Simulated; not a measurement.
# AsH₂+ (triplet): wave-function methods side by side at scale of all distances = 2.029, cc-pVDZ, part 2 of 2

Gaussian basis; cc-pVDZ, core rule «outside noble gas», up to 14 orbitals frozen.

### Step 11. CASSCF and NEVPT2, 4 electrons in 4 orbitals

in.yaml reads:

```yaml
crystal:
  periodic: [false, false, false]
  atoms:
    - {symbol: As, position_ang: [0.000000, -0.038750, 0.000000]}
    - {symbol: H, position_ang: [0.000000, 1.440178, -2.686418]}
    - {symbol: H, position_ang: [0.000000, 1.440178, 2.686418]}
basis:
  gaussian: {orbitals: cc-pVDZ}
total_charge: 1
magnetization: {spin_polarized: false, initial_magnetization: 2}
correlation: {method: sc_nevpt2, electrons: outside_noble_gas, active_space: {window: {electrons: 4, orbitals: 4}}}
```

On the command line:

```bash
$ dft run in.yaml --threads 1 --pin off --events-out ev --progress --plain --max-ram 2393MiB
```

The log of the run, shortened:

```text
Functional definition: HF
  name "HF"
  cite "Fock, Z. Phys. 61, 126 (1930) doi:10.1007/BF01340294"
  parent pbe
[...]
419 factors; integrals over basis functions are off by at most 2.2e-4 eV
[...]
mean field -60810.57065370 eV, -2234.7472526384 hartree, gradient 3.0e-6 eV, S^2 2.000000; 19 other end points of the search recorded, 0 dependent functions left out
reference -60810.57065370 eV, -2234.7472526384 hartree; 18, 16 occupied and 19, 21 virtual orbitals, 419 factors
state -60812.59848635 eV, -2234.8217741138 hartree
state -60812.59848635 eV, -2234.8217741138 hartree; corrected -60813.92012882 eV, -2234.8703435785 hartree
the orbitals are reached from a further start. From the first start the search ends at -60812.59848248 eV, -2234.8217739715 hartree
Total energy: -60813.92012882 eV, -2234.8703435785 hartree
```

Wall time 3.5 s (1 thread of Intel Xeon 6975P-C, shared host).

From the report: 18 determinants; active occupations 1.32, 1.00, 1.00, 0.68.

### Step 12. CASSCF and MRCISD+Q, 6 electrons in 6 orbitals

in.yaml: that of step 11 with these lines changed.

```diff
@@ -10,2 +10,2 @@
 magnetization: {spin_polarized: false, initial_magnetization: 2}
-correlation: {method: sc_nevpt2, electrons: outside_noble_gas, active_space: {window: {electrons: 4, orbitals: 4}}}
+correlation: {method: fic_mrcisd_q, electrons: outside_noble_gas, active_space: {window: {electrons: 6, orbitals: 6}, shells: [{species: As, l: s, shell: 4}, {species: As, l: p, shell: 4}, {species: H, l: s, shell: 1}]}}
```

Launched as before.

The log of the run, shortened:

```text
Functional definition: HF
  name "HF"
  cite "Fock, Z. Phys. 61, 126 (1930) doi:10.1007/BF01340294"
  parent pbe
[...]
659 factors; integrals over basis functions are off by at most 1.1e-7 eV
[...]
mean field -60810.57066686 eV, -2234.7472531220 hartree, gradient 1.2e-6 eV, S^2 2.000000; 19 other end points of the search recorded, 0 dependent functions left out
reference -60810.57066686 eV, -2234.7472531220 hartree; 18, 16 occupied and 19, 21 virtual orbitals, 659 factors
state -60812.92826703 eV, -2234.8338933299 hartree
contracted CI cycle   1: correlation 0.00000000 eV, 0.0000000000 hartree, residual 7.51e0 eV
contracted CI cycle   2: correlation -1.43590234 eV, -0.0527684376 hartree, residual 1.13e0 eV
contracted CI cycle   3: correlation -1.46103260 eV, -0.0536919576 hartree, residual 1.84e-1 eV
contracted CI cycle   4: correlation -1.46178498 eV, -0.0537196071 hartree, residual 2.83e-2 eV
contracted CI cycle   5: correlation -1.46180186 eV, -0.0537202275 hartree, residual 6.56e-3 eV
contracted CI cycle   6: correlation -1.46180277 eV, -0.0537202610 hartree, residual 1.37e-3 eV
contracted CI cycle   7: correlation -1.46180281 eV, -0.0537202625 hartree, residual 3.27e-4 eV
state -60812.92826703 eV, -2234.8338933299 hartree; corrected -60814.44844203 eV, -2234.8897587308 hartree
Total energy: -60814.44844203 eV, -2234.8897587308 hartree
Checks for a lower state left out: starts, orbital_swaps
```

Wall time 2.6 s (1 thread of Intel Xeon 6975P-C, shared host).

From the report: 104 determinants; active occupations 1.97, 1.20, 1.01, 1.00, 0.43, 0.39.

### Step 13. CASSCF and NEVPT4(SD), 6 electrons in 6 orbitals

in.yaml reads:

```yaml
crystal:
  periodic: [false, false, false]
  atoms:
    - {symbol: As, position_ang: [0.000000, -0.038750, 0.000000]}
    - {symbol: H, position_ang: [0.000000, 1.440178, -2.686418]}
    - {symbol: H, position_ang: [0.000000, 1.440178, 2.686418]}
basis:
  gaussian: {orbitals: cc-pVDZ}
total_charge: 1
magnetization: {spin_polarized: false, initial_magnetization: 2}
correlation: {method: fic_nevpt4_sd, electrons: outside_noble_gas, active_space: {window: {electrons: 6, orbitals: 6}, shells: [{species: As, l: s, shell: 4}, {species: As, l: p, shell: 4}, {species: H, l: s, shell: 1}]}}
```

Launched as before.

The log of the run, shortened:

```text
Functional definition: HF
  name "HF"
  cite "Fock, Z. Phys. 61, 126 (1930) doi:10.1007/BF01340294"
  parent pbe
[...]
659 factors; integrals over basis functions are off by at most 1.1e-7 eV
[...]
mean field -60810.57066686 eV, -2234.7472531220 hartree, gradient 1.2e-6 eV, S^2 2.000000; 19 other end points of the search recorded, 0 dependent functions left out
reference -60810.57066686 eV, -2234.7472531220 hartree; 18, 16 occupied and 19, 21 virtual orbitals, 659 factors
state -60812.92826703 eV, -2234.8338933299 hartree
state -60812.92826703 eV, -2234.8338933299 hartree; corrected -60814.42018157 eV, -2234.8887201782 hartree
Total energy: -60814.42018157 eV, -2234.8887201782 hartree
Checks for a lower state left out: starts, orbital_swaps
```

Run time: 2.6 s. Hardware: 1 thread of Intel Xeon 6975P-C, shared host.

From the report: 104 determinants; active occupations 1.97, 1.20, 1.01, 1.00, 0.43, 0.39.

### Step 14. CASSCF and NEVPT2, 6 electrons in 6 orbitals

in.yaml reads:

```yaml
crystal:
  periodic: [false, false, false]
  atoms:
    - {symbol: As, position_ang: [0.000000, -0.038750, 0.000000]}
    - {symbol: H, position_ang: [0.000000, 1.440178, -2.686418]}
    - {symbol: H, position_ang: [0.000000, 1.440178, 2.686418]}
basis:
  gaussian: {orbitals: cc-pVDZ}
total_charge: 1
magnetization: {spin_polarized: false, initial_magnetization: 2}
correlation: {method: sc_nevpt2, electrons: outside_noble_gas, active_space: {window: {electrons: 6, orbitals: 6}, shells: [{species: As, l: s, shell: 4}, {species: As, l: p, shell: 4}, {species: H, l: s, shell: 1}]}}
```

The command is unchanged.

The log of the run, shortened:

```text
Functional definition: HF
  name "HF"
  cite "Fock, Z. Phys. 61, 126 (1930) doi:10.1007/BF01340294"
  parent pbe
[...]
659 factors; integrals over basis functions are off by at most 1.1e-7 eV
[...]
mean field -60810.57066686 eV, -2234.7472531220 hartree, gradient 1.2e-6 eV, S^2 2.000000; 19 other end points of the search recorded, 0 dependent functions left out
reference -60810.57066686 eV, -2234.7472531220 hartree; 18, 16 occupied and 19, 21 virtual orbitals, 659 factors
state -60812.92826703 eV, -2234.8338933299 hartree
state -60812.92826703 eV, -2234.8338933299 hartree; corrected -60814.08487568 eV, -2234.8763979140 hartree
Total energy: -60814.08487568 eV, -2234.8763979140 hartree
Checks for a lower state left out: starts, orbital_swaps
```

Run time: 2.8 s. Hardware: 1 thread of Intel Xeon 6975P-C, shared host.

From the report: 104 determinants; active occupations 1.97, 1.20, 1.01, 1.00, 0.43, 0.39.

### Step 15. Full CI

in.yaml reads:

```yaml
crystal:
  periodic: [false, false, false]
  atoms:
    - {symbol: As, position_ang: [0.000000, -0.038750, 0.000000]}
    - {symbol: H, position_ang: [0.000000, 1.440178, -2.686418]}
    - {symbol: H, position_ang: [0.000000, 1.440178, 2.686418]}
basis:
  gaussian: {orbitals: cc-pVDZ}
total_charge: 1
magnetization: {spin_polarized: false, initial_magnetization: 2}
correlation: {method: fci, electrons: outside_noble_gas}
```

Same command.

The log of the run, shortened:

```text
Functional definition: HF
  name "HF"
  cite "Fock, Z. Phys. 61, 126 (1930) doi:10.1007/BF01340294"
  parent pbe
[...]
659 factors; integrals over basis functions are off by at most 1.1e-7 eV
[...]
mean field -60810.57066686 eV, -2234.7472531220 hartree, gradient 1.2e-6 eV, S^2 2.000000; 19 other end points of the search recorded, 0 dependent functions left out
[...]
determinant -60810.57066686 eV, -2234.7472531220 hartree, with singles and doubles -60812.86163969 eV, -2234.8314448203 hartree
determinant -60810.48754441 eV, -2234.7441984283 hartree, with singles and doubles -60812.81394606 eV, -2234.8296921120 hartree
determinant -60810.30911054 eV, -2234.7376411043 hartree, with singles and doubles -60812.67772123 eV, -2234.8246859416 hartree
determinant -60808.59375449 eV, -2234.6746029324 hartree, with singles and doubles -60813.38507118 eV, -2234.8506805730 hartree
[...]
determinant -60810.30911054 eV, -2234.7376411043 hartree, with singles and doubles -60812.69236877 eV, -2234.8252242288 hartree
determinant -60808.59375449 eV, -2234.6746029324 hartree, with singles and doubles -60813.90400241 eV, -2234.8697509440 hartree
determinant -60807.82448541 eV, -2234.6463328150 hartree, with singles and doubles -60813.75012876 eV, -2234.8640961916 hartree
unrestricted determinant -60812.15116776 eV, -2234.8053354586 hartree, S^2 2.9984
14 core orbitals not correlated: weight in the atoms' cores, before any rotation towards them, 1.000 or more for the frozen orbitals, at most 0.000 for the correlated occupied ones
reference -60810.57066686 eV, -2234.7472531220 hartree; 4, 2 occupied and 19, 21 virtual orbitals, 659 factors
state -60814.41735957 eV, -2234.8886164717 hartree
14 core orbitals not correlated: weight in the atoms' cores, before any rotation towards them, 1.000 or more for the frozen orbitals, at most 0.000 for the correlated occupied ones
state -60814.41921816 eV, -2234.8886847736 hartree
Total energy: -60814.41921816 eV, -2234.8886847736 hartree
```

Run time: 12 s. Hardware: 1 thread of Intel Xeon 6975P-C, shared host.

From the report: 781,936 determinants, symmetry B1.

### Step 16. How many determinants matter

Natural occupations of the FCI state about the gap (report; correlated orbitals 1 to 10): 1.936, 1.222, 1.002, 0.990, 0.402, 0.398, 0.009, 0.008, 0.008, 0.007. The count of effectively unpaired electrons, Σ n²(2 − n)², is 3.74; a single determinant of this spin has 2.

### Step 17. Misses and costs

The yardstick is full CI for this spin, exact in this basis with these frozen cores. Rows without a time come out of other runs: HF, MP2 and CCSD of CCSD(T), CCSDT of CCSDT(Q), CASSCF and MRCISD of the multireference runs. The times of RCCSD(T), UCCSD(T) include forces.

Differences are taken before rounding.

```csv
method,energy from the lowest RHF (kJ/mol),from FCI (kJ/mol),time
UHF,-199.5,+171.9,
RMP2,-233.4,+137.9,
UMP2,-315.6,+55.7,
CISD,-286.6,+84.7,2.3 s
RCCSD,-354.2,+17.2,
UCCSD,-361.4,+9.9,
RCCSD(T),-366.2,+5.1,8.5 s
UCCSD(T),-363.8,+7.5,10 s
BCCD(T),-362.9,+8.4,8.5 s
RCCSDT,-367.6,+3.7,
UCCSDT,-368.1,+3.2,
CISDTQ,-371.1,+0.2,3.6 s
RCCSDT(Q),-369.1,+2.2,14 s
UCCSDT(Q),-368.5,+2.8,22 s
CASSCF pair,-195.7,+175.7,
NEVPT2 pair,-323.2,+48.2,3.5 s
MRCISD pair,-363.7,+7.6,
MRCISD+Q pair,-372.5,-1.2,3.7 s
CASSCF valence,-227.5,+143.9,
NEVPT2 valence,-339.1,+32.3,2.8 s
NEVPT4(SD) valence,-371.4,-0.1,2.6 s
MRCISD valence,-368.5,+2.8,
MRCISD+Q valence,-374.1,-2.8,2.6 s
FCI,-371.3,0,12 s
```

Among the levels timed on like hardware and quicker than the yardstick, those that no quicker one beats, quickest first: CISD (2.3 s, +84.7 kJ/mol); NEVPT4(SD) valence (2.6 s, -0.1 kJ/mol).

Left out of the table: RHF (another determinant or state than the rows shown).

The program flags RCCSD(T), UCCSD(T), BCCD(T), RCCSDT(Q) as in doubt (see the logs), so those rows may rest on another solution; read them beside their warnings.

### Step 18. Outcome

The summary covers parts 1 to 2.

| quantity | value |
| --- | --- |
| FCI below the RHF energy | -3.8486 eV |
| RMP2 from FCI | +137.9 kJ/mol |
| UMP2 from FCI | +55.7 kJ/mol |
| RCCSD from FCI | +17.2 kJ/mol |
| RCCSD(T) from FCI | +5.1 kJ/mol |
| UCCSD(T) from FCI | +7.5 kJ/mol |
| RCCSDT(Q) from FCI | +2.2 kJ/mol |
| UCCSDT(Q) from FCI | +2.8 kJ/mol |
| NEVPT2 pair from FCI | +48.2 kJ/mol |
| MRCISD+Q pair from FCI | -1.2 kJ/mol |
| NEVPT2 valence from FCI | +32.3 kJ/mol |
| levels within 1 kcal/mol (43 meV) | RCCSDT, UCCSDT, CISDTQ, RCCSDT(Q), UCCSDT(Q), MRCISD+Q pair, NEVPT4(SD) valence, MRCISD valence, MRCISD+Q valence |
| T1 diagnostic | 0.246 |
| effectively unpaired electrons | 3.74 |

**Reading.** RCCSD(T) lands +5.1 kJ/mol from the yardstick (1.4 % of the correlation energy). CCSD(T) misses by +5.1 kJ/mol on the restricted determinant and by +7.5 kJ/mol on the unrestricted one; the two need not hold the same state or core. MRCISD+Q pair, MRCISD+Q valence fall below full CI: the +Q correction isn't variational, and the cores differ from full CI's. With 3.7 effectively unpaired electrons against 2 the state is strongly multireference. Coupled cluster on one determinant still stays close here. Of the multireference levels listed NEVPT4(SD) valence comes nearest in total energy (-0.1 kJ/mol), which doesn't show that its space is the better one. Coupled cluster took another determinant than the lowest Hartree-Fock one. These misses are within one basis, not against nature; the frozen cores of restricted and unrestricted runs differ, which can shift their rows.

NEVPT4(SD) valence reaches 0.1 kJ/mol from the reference in 2.6 s, where FCI took 12 s; the quickest level in the cost chart, CISD, takes 2.3 s and misses by 84.7 kJ/mol.
